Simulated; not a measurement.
# A point defect in Si: Li interstitial, part 3 of 4

A defect calculation: Li interstitial in Si, supercell of 32 sites, in the charges +1, 0.

DFT LDA, scalar-relativistic, plane waves, PAW. The steps go on from the part before.

## (11) More of the same log: Li interstitial, charge +0, atoms relaxed at the host's cell

Output, continued:

```text
the starting moments were not kept: the SCF closed with an absolute magnetisation of 9.2e-6 μB, where they sum to 1.001 μB in size (11 sites). That is at most 0.1 of that sum. Measured as dr2_m measures the in/out step, that magnetisation stands 1.1e-12 eV from none, at or under the dr2_threshold of 1.0e-7 eV: it is no larger than a step whose dr2_m would equal this threshold.
SCF 4 converged in 3 iterations: F = -19678.360972 eV  dr2 = 4.19e-8
relax step   4: F+E_penalty+E_count = -19678.36097163 eV  Δ(F+E_penalty+E_count) = -1.371e-6 eV  max|allowed force component| = 8.527e-3 eV/Å  Δτ_max = 0.0000 Å  (3 SCF iters, accepted)
SCF converged after 3 iterations
Magnetization: -0.0000 μB (65.5000 up, 65.5000 down)
Absolute magnetization: 0.0000 μB (∫|ρ↑−ρ↓|, with the PAW one-centre terms)
Spin contamination: 0.0000 ħ² per cell (⟨S²⟩ above its minimum at these occupations)
Per-site moments (μB) at R_I (Å): [(-2.184146096558981e-8, 0.9602658330423257), (-9.203288798610233e-9, 0.9562603842671313), (1.3621046749409793e-8, 0.9604224565799521), (-3.5307423823630677e-8, 0.9602518199311254), (1.1508318632818078e-8, 0.9604361206926334), (1.2922779114418483e-8, 0.9604951756376106), (-1.2243712150569374e-8, 0.960634542264171), (-8.543459521261362e-8, 0.9563545389966837), (-1.4462973760001513e-8, 0.9603440324554077), (-4.03438920053745e-9, 0.9603205333826997), (1.3274954834202592e-8, 0.9562809165662793), (-6.964524749726733e-9, 0.9605826431713299), (1.4744027829030595e-8, 0.9604937618534806), (6.795102688790947e-8, 0.956091352767237), (2.391696913574756e-8, 0.9604742157108783), (-3.698215051863233e-8, 0.9603724900654), (-4.617034074087988e-9, 0.9630179375091763), (6.673332185684236e-8, 0.9625640746997229), (-1.4142285824284963e-8, 0.9562809165662793), (2.8874566163551148e-9, 0.9630258148724878), (2.2903849234804878e-8, 0.9562603842671313), (-3.44599319331699e-8, 0.9625258687596304), (-4.076906166006411e-8, 0.9629731449128759), (-8.187000348341189e-9, 0.9563545389966837), (-2.045096430293936e-9, 0.9630864959535479), (3.366583054952176e-8, 0.9631421282492163), (3.6143200778580065e-8, 0.9625166375268424), (-6.928913905652846e-8, 0.9623172877824608), (5.262992243221002e-9, 0.9629687168963532), (1.6607273947067534e-8, 0.9624618158177664), (-5.591483498657888e-9, 0.956091352767237), (-3.4826420157993946e-9, 0.9623645774756527), (-5.711308229306295e-8, 0.9984269501331169)]
Free energy (F): -19678.360972 eV
Harris-Foulkes:  -19678.360972 eV  (|F-HF|=1.04e-9)
Internal energy: -19678.358384 eV  (E = F + TS)
E sigma→0 (E₀):  -19678.359678 eV
Entropy (-TS):   -0.002588 eV (-0.078 meV/atom)
Fermi energy:    7.067256 eV
--- Per-component energies (eV) ---
  E_band       = 77.585789
  E_kinetic    = 1330.764689
  E_local      = -1010.008417  (includes V_loc(G=0)·N_el)
  E_nonlocal   = 835.578923
  E_hartree    = 278.298323
  E_xc         = -1771.262952
  E_vxc        = -1530.727973  (∫ρ·V_xc dr)
  E_paw        = -15576.266193  (= ΣΔE_a)
  E_vpaw       = -104.618230  (= ΣTr[D̂ρ^β])
  E_aug_tail   = 0.000191  (compensation charges beyond the density's cutoff)
  E_ewald      = -3768.161532
  E_core_change = 2.698583  (= ΣΔE_core)
  E_smearing   = -0.002588  (= −TS)
  E_closure    = -0.000000  (closes the sum)
  Σ components = -19678.360972   (vs F -19678.360972, Δ=0.00e0)
--- Forces (eV/Å), atoms counted from 1 ---
  atom   1  Si     0.00220322     0.00570541    -0.00811701
  atom   2  Si    -0.00705134     0.00416251     0.00585791
  atom   3  Si     0.00254519     0.00000866     0.00305456
  atom   4  Si    -0.00410314     0.00214443     0.00207949
  atom   5  Si    -0.00370732    -0.00025672     0.00122018
  atom   6  Si    -0.00188900    -0.00001100    -0.00495601
  atom   7  Si     0.00179894    -0.00299011     0.00839656
  atom   8  Si    -0.00689326    -0.00696208    -0.00236541
  atom   9  Si    -0.00344072     0.00386838    -0.00086303
  atom  10  Si    -0.00063582     0.00049636    -0.00414137
  atom  11  Si    -0.00308966    -0.00800143     0.00754005
  atom  12  Si    -0.00297391     0.00246605     0.00055645
  atom  13  Si    -0.00082671     0.00061419    -0.00160041
  atom  14  Si     0.00634309     0.00043924    -0.00224900
  atom  15  Si     0.00049532     0.00254916    -0.00336251
  atom  16  Si     0.00170360     0.00216999     0.00337013
  atom  17  Si     0.00251692    -0.00852758    -0.00396505
  atom  18  Si    -0.00673822     0.00360467    -0.00229329
  atom  19  Si     0.00126537     0.00222943    -0.00692300
  atom  20  Si    -0.00070105     0.00060329     0.00562346
  atom  21  Si     0.00829319    -0.00236051    -0.00620351
  atom  22  Si     0.00248078     0.00153204    -0.00237236
  atom  23  Si     0.00341900    -0.00265819     0.00548038
  atom  24  Si     0.00484937     0.00512617    -0.00172760
  atom  25  Si     0.00372950    -0.00615543    -0.00373730
  atom  26  Si     0.00322673    -0.00120160     0.00294634
  atom  27  Si    -0.00401537    -0.00726898    -0.00349136
  atom  28  Si     0.00258946     0.00438695     0.00357981
  atom  29  Si     0.00426142     0.00396459     0.00264012
  atom  30  Si    -0.00504792    -0.00001196    -0.00164914
  atom  31  Si    -0.00246721     0.00165025     0.00570347
  atom  32  Si    -0.00248609     0.00095437     0.00656385
  atom  33  Li     0.00434326    -0.00227857    -0.00460201
  max |Σ_I F_I| component: 7.99e-6 eV/Å
--- Band table (eV; the first three rows and the last of 28) ---
  k-point 0 ↑: bands = ["-39.1338", "-5.7751", "-3.7888", "-3.7884", "-3.7875", "-3.7214", "-3.7205", "-3.7192", "-3.7125", "-3.6773", "-3.6769", "-3.6483", "-3.6477", "-3.6472", "-1.6152", "-1.6023", "-1.6020", "-1.6018", "-1.5518", "-1.5517", "0.7037", "0.7046", "0.7051", "0.7314", "0.7622", "0.7627", "0.7629", "0.7973", "0.7975", "0.8070", "0.8073", "0.8078", "2.3844", "2.4033", "2.4034", "2.4040", "2.4427", "2.4431", "2.4438", "2.4671", "2.4676", "2.4768", "2.4772", "2.4776", "3.3042", "3.3043", "3.3045", "3.4405", "3.4406", "3.4408", "4.8444", "4.8445", "4.8449", "4.9360", "4.9364", "4.9625", "4.9631", "4.9640", "4.9940", "5.0048", "5.0051", "5.0054", "6.2961", "6.2965", "6.2971", "6.8297", "6.8303", "6.8311", "6.8712", "6.8715", "6.9429", "8.3785", "8.3788", "8.3797", "8.6449", "8.6450", "8.6457", "8.6633", "8.6637", "8.6970", "8.6973", "8.6977", "8.6981", "8.8263", "8.8267", "8.8269", "9.6375", "10.8586", "10.8599", "10.8602", "10.9837", "10.9839", "11.0717", "11.0721", "11.0723", "11.0966", "11.0972", "11.0974", "11.1503", "11.3489"]
[... 3 lines left out ...]
--- Relaxed structure (4 steps of the walk, 4 accepted, 0 SCFs on fresh bases) ---
  F+E_penalty+E_count = -19678.36097163 eV   max|allowed force component| = 8.527e-3 eV/Å
  atoms:
    - { symbol: Si, position: [0.24964601256344338, 0.7494353882202343, 0.7484942525716913] }
    - { symbol: Si, position: [0.00020555709994329874, 0.7413729677563511, -0.000679170174637922] }
    - { symbol: Si, position: [0.49987082416672063, 0.499966539316982, 0.7499968275544135] }
    - { symbol: Si, position: [0.25129058283209005, 0.5005021626970556, -0.0008051809243601465] }
    - { symbol: Si, position: [9.53465706637624e-5, 0.5005649396719604, 0.2503310214773511] }
    - { symbol: Si, position: [0.7492625688538124, 0.749401640929389, 0.24873484441083515] }
    - { symbol: Si, position: [0.4997609269887981, 0.7509481199577163, 0.49882508179856827] }
    - { symbol: Si, position: [9.483844422669696e-5, 0.0003780051869330392, 0.7405151715746757] }
    - { symbol: Si, position: [0.7491631276983357, 0.24959152220986153, 0.7484146699111884] }
    - { symbol: Si, position: [0.5004118501540692, 0.2514499225355689, -0.0006734850415200389] }
    - { symbol: Si, position: [0.2589374619550937, 0.2593080775726484, 0.2583715349960368] }
    - { symbol: Si, position: [0.0001830345040906567, 0.25137105958879596, 0.49951272625038684] }
    - { symbol: Si, position: [0.7512297708281017, 0.5000224479425279, 0.49912824573448994] }
    - { symbol: Si, position: [0.7412409785707874, 4.619357799312551e-5, -0.0008144773488983903] }
    - { symbol: Si, position: [0.5004623419623069, 0.00035543757732514614, 0.2503839245497721] }
    - { symbol: Si, position: [0.25127409376271215, 0.00011155469754932368, 0.49944204673031256] }
    - { symbol: Si, position: [0.25010965922146305, 0.7500877725293215, 0.49934033968344255] }
    - { symbol: Si, position: [0.0003563773070212355, 0.7496426954611394, 0.7486155918302432] }
    - { symbol: Si, position: [0.507033232410751, 0.506941994523775, 0.5059544079976723] }
    - { symbol: Si, position: [0.2501508987966998, 0.5003182104480318, 0.7491923852602022] }
    - { symbol: Si, position: [0.0003525316105946197, 0.49366851607385326, -0.0006417044124775728] }
    - { symbol: Si, position: [0.7493630539332001, 0.7492965056668187, -0.0006574680853420436] }
    - { symbol: Si, position: [0.5000965058988442, 0.7502591435260905, 0.2491416193731405] }
    - { symbol: Si, position: [0.00043654872635637276, 0.00043350333788083617, 0.4928573967856734] }
    - { symbol: Si, position: [0.7502118920319253, 0.25017331192053305, 0.4994172754252366] }
    - { symbol: Si, position: [0.5000640763246077, 0.25020259231418673, 0.7492007476361607] }
    - { symbol: Si, position: [0.25095088648276176, 0.2511037978764841, -0.0005013876389895094] }
    - { symbol: Si, position: [-2.2755502655093934e-5, 0.25106936130394464, 0.24996773719021978] }
    - { symbol: Si, position: [0.7501711002941993, 0.5003483453379983, 0.24928221516400456] }
    - { symbol: Si, position: [0.7491849434508521, 0.00022934136511913673, 0.7484245504952086] }
    - { symbol: Si, position: [0.4937643288260293, 0.0005324932288955087, -0.0005651791978497078] }
    - { symbol: Si, position: [0.25096538574216454, 0.00037485091989750206, 0.2500797951909283] }
    - { symbol: Li, position: [0.000269543189988043, 0.00010461142713720598, -0.0006220214677801256] }
--- Löwdin populations: 33 sites ---
  site symbol       q [e]    m [muB]
     0     Si      3.9646    -0.0000
     1     Si      4.0498    -0.0000
     2     Si      3.9647     0.0000
     3     Si      3.9646    -0.0000
     4     Si      3.9646    -0.0000
     5     Si      3.9646    -0.0000
     6     Si      3.9647    -0.0000
     7     Si      4.0497    -0.0000
     8     Si      3.9646    -0.0000
     9     Si      3.9646    -0.0000
    10     Si      4.0494     0.0000
    11     Si      3.9647    -0.0000
    12     Si      3.9647     0.0000
    13     Si      4.0498     0.0000
    14     Si      3.9646     0.0000
    15     Si      3.9646    -0.0000
    16     Si      3.9663    -0.0000
    17     Si      4.0054     0.0000
    18     Si      3.9513    -0.0000
    19     Si      3.9663    -0.0000
    20     Si      3.9512     0.0000
    21     Si      4.0051    -0.0000
    22     Si      3.9663    -0.0000
    23     Si      3.9512    -0.0000
    24     Si      3.9663    -0.0000
    25     Si      3.9663     0.0000
    26     Si      4.0053     0.0000
    27     Si      4.0050    -0.0000
    28     Si      3.9663    -0.0000
    29     Si      4.0048     0.0000
    30     Si      3.9512    -0.0000
    31     Si      4.0055    -0.0000
    32     Li      2.2520    -0.0000
  spilling = 0.010229 (of n_electrons = 131.000000)
```

Run time: 6.1 min. Hardware: 4 threads of Intel Xeon at 2.50GHz (Skylake/Cascade Lake), shared host; peak memory 2.3 GiB.

Relaxation path:

```
step  energy from step 1 (eV/cell)  largest force component (eV/Å)
   1                        0.0000                          2.1413
   2                       -0.8862                          0.7534
   3                       -0.9624                          0.0085
   4                       -0.9624                          0.0085
```

Step 1 is the start. Step 4 solves the same geometry again.

The atom that moved most is Si30, by 0.17 Å.

## (12) Charge state +1

The start is the relaxed geometry of the nearest charge, nudged a little.

Input file input.yaml:

```yaml
crystal:
  lattice:
    - [-5.401942276, -5.401942276, 5.401942276]
    - [5.401942276, -5.401942276, -5.401942276]
    - [5.401942276, 5.401942276, 5.401942276]
  atoms:
    - { symbol: Si, position: [0.2496460126, 0.7494353882, 0.7484942526] }
    - { symbol: Si, position: [0.0017447791, 0.7432962955, 0.0005127767] }
    - { symbol: Si, position: [0.4998708242, 0.4999665393, 0.7499968276] }
    - { symbol: Si, position: [0.2512905828, 0.5005021627, -0.0008051809] }
    - { symbol: Si, position: [9.53466e-05, 0.5005649397, 0.2503310215] }
    - { symbol: Si, position: [0.7492625689, 0.7494016409, 0.2487348444] }
    - { symbol: Si, position: [0.499760927, 0.75094812, 0.4988250818] }
    - { symbol: Si, position: [-0.0010493404, 0.0005868546, 0.7391792274] }
    - { symbol: Si, position: [0.7491631277, 0.2495915222, 0.7484146699] }
    - { symbol: Si, position: [0.5004118502, 0.2514499225, -0.000673485] }
    - { symbol: Si, position: [0.2607206204, 0.2650887356, 0.2639433249] }
    - { symbol: Si, position: [0.0001830345, 0.2513710596, 0.4995127263] }
    - { symbol: Si, position: [0.7512297708, 0.5000224479, 0.4991282457] }
    - { symbol: Si, position: [0.7374292426, -0.0040421334, -0.0062049668] }
    - { symbol: Si, position: [0.500462342, 0.0003554376, 0.2503839245] }
    - { symbol: Si, position: [0.2512740938, 0.0001115547, 0.4994420467] }
    - { symbol: Si, position: [0.2501096592, 0.7500877725, 0.4993403397] }
    - { symbol: Si, position: [0.0029739428, 0.7503598387, 0.7445578429] }
    - { symbol: Si, position: [0.5070332324, 0.5069419945, 0.505954408] }
    - { symbol: Si, position: [0.2501508988, 0.5003182104, 0.7491923853] }
    - { symbol: Si, position: [0.0003525316, 0.4936685161, -0.0006417044] }
    - { symbol: Si, position: [0.7461535673, 0.7474060768, -0.0023835455] }
    - { symbol: Si, position: [0.5000965059, 0.7502591435, 0.2491416194] }
    - { symbol: Si, position: [0.0004365487, 0.0004335033, 0.4928573968] }
    - { symbol: Si, position: [0.750211892, 0.2501733119, 0.4994172754] }
    - { symbol: Si, position: [0.5000640763, 0.2502025923, 0.7492007476] }
    - { symbol: Si, position: [0.2497714371, 0.2473729287, -0.0013805013] }
    - { symbol: Si, position: [0.0042382538, 0.2549198512, 0.2540301302] }
    - { symbol: Si, position: [0.7501711003, 0.5003483453, 0.2492822152] }
    - { symbol: Si, position: [0.7500705865, 0.0019936622, 0.7436993888] }
    - { symbol: Si, position: [0.4937643288, 0.0005324932, -0.0005651792] }
    - { symbol: Si, position: [0.2507764063, -0.0004613732, 0.2511896941] }
    - { symbol: Li, position: [0.0006930327, -0.0007104207, -0.0011442143] }
  host:
    lattice:
      - [0.0, 2.700971138, 2.700971138]
      - [2.700971138, 0.0, 2.700971138]
      - [2.700971138, 2.700971138, 0.0]
    atoms:
      - { symbol: Si, position: [0.75, 0.75, 0.75] }
      - { symbol: Si, position: [0.5, 0.5, 0.5] }
total_charge: 1
basis:
  ecutwfc: 420
  xc_grid: 2
kpoints:
  mp_grid: { grid: [3, 3, 3], shift: [0.0, 0.0, 0.0] }
hamiltonian:
  xc: lda
scf:
  occupations: { method: gaussian, width: 0.02 }
output:
  forces: true
  stress: false
  eigenvalues: true
  charged_corrections:
    defect_position: [0.0, 0.0, 0.0]
    epsilon: [[13.2637, 0.0, 0.0], [0.0, 13.2637, 0.0], [0.0, 0.0, 13.2637]]
  write_density: true
  write_potential: true
  elf: true
  volumetric_format: npy
relax:
  adjacent_minimum: "off"
  f_tol: 0.025
  max_steps: 45
```

The run is started by

```bash
dft run input.yaml --threads 4 --pin off --max-ram 8192MiB --backend cpu --events-out ev --progress --plain --runs-dir out
```

Output, cut to the lines that bear on the results:

```text
Warning: RAYON_NUM_THREADS=4 ignored (pool sized by the plan → 4); use --threads N
[...]
Pseudopotentials: kind: paw
Pseudopotential: Si, paw, valence charge 4, recommended cutoff 420 eV (normal), Si.paw
Pseudopotential: Li, paw, valence charge 3, recommended cutoff 420 eV (normal), Li.paw
Functional definition: SPW92
[...]
Crystal: 33 atoms, lattice volume = 630.536 Å³
[...]
Fermi energy:    6.590712 eV
[...]
--- Forces (eV/Å), atoms counted from 1 ---
  atom   1  Si    -0.00078466    -0.00058637    -0.00066679
  atom   2  Si     0.00207127    -0.00125972    -0.00146221
  atom   3  Si     0.00092379    -0.00081613    -0.00030224
  atom   4  Si     0.00027994     0.00120806    -0.00020382
  atom   5  Si    -0.00111531    -0.00105922     0.00019180
  atom   6  Si    -0.00022569    -0.00050077     0.00009623
  atom   7  Si     0.00062278     0.00028897     0.00051928
  atom   8  Si     0.00082933     0.00062683     0.00083212
[...]
```

(Part 3 of 4 ends here.)
